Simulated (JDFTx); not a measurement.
HfB:

```xyz
2
Lattice="0.0000 2.3100 2.3100 2.3100 0.0000 2.3100 2.3100 2.3100 0.0000" Properties=species:S:1:pos:R:3 pbc="T T T"
Hf    2.3100    2.3100    2.3100
B     0.0000    0.0000    0.0000
```

Program: JDFTx 1.7.0 (patched build). Alike in all runs: task single point; potentials or basis PseudoDojo-SR-PBE-0.5-standard with smoothed tails; no spin polarisation; cell as given; k mesh 10 × 10 × 10; cutoff (eV) 1034; smearing fermi-dirac 0.05 eV.

Task: Order these runs on this cell by their pressure, lowest first.
A. level PBE
B. level PBE+U; U Hf d U = 8 eV
C. level PBE+U; U Hf d U = 3 eV
D. level PBE+U; U Hf d U = 1 eV
E. level PBE+U; U Hf d U = 6 eV

Result: B (21.2 GPa), E (23.2 GPa), C (26.4 GPa), D (29.1 GPa), A (30.7 GPa).

Caveats: U without spin polarisation on a metal has little footing (some runs); the U is typed as a test and isn't derived for this compound (some runs); the pressure on the cell as given is tens of GPa (some runs).

Wall-clock times with 2 atoms in the input: PBE single point, 30 s; PBE+U single point (4 runs), 32 to 34 s each. They ran on one thread of Intel Xeon 6975P-C (Granite Rapids). Launch command: `jdftx -c 1 -i HfB.in -o HfB.out`. Each time covers all that its run computed. The hosts were shared, so the times are rough.
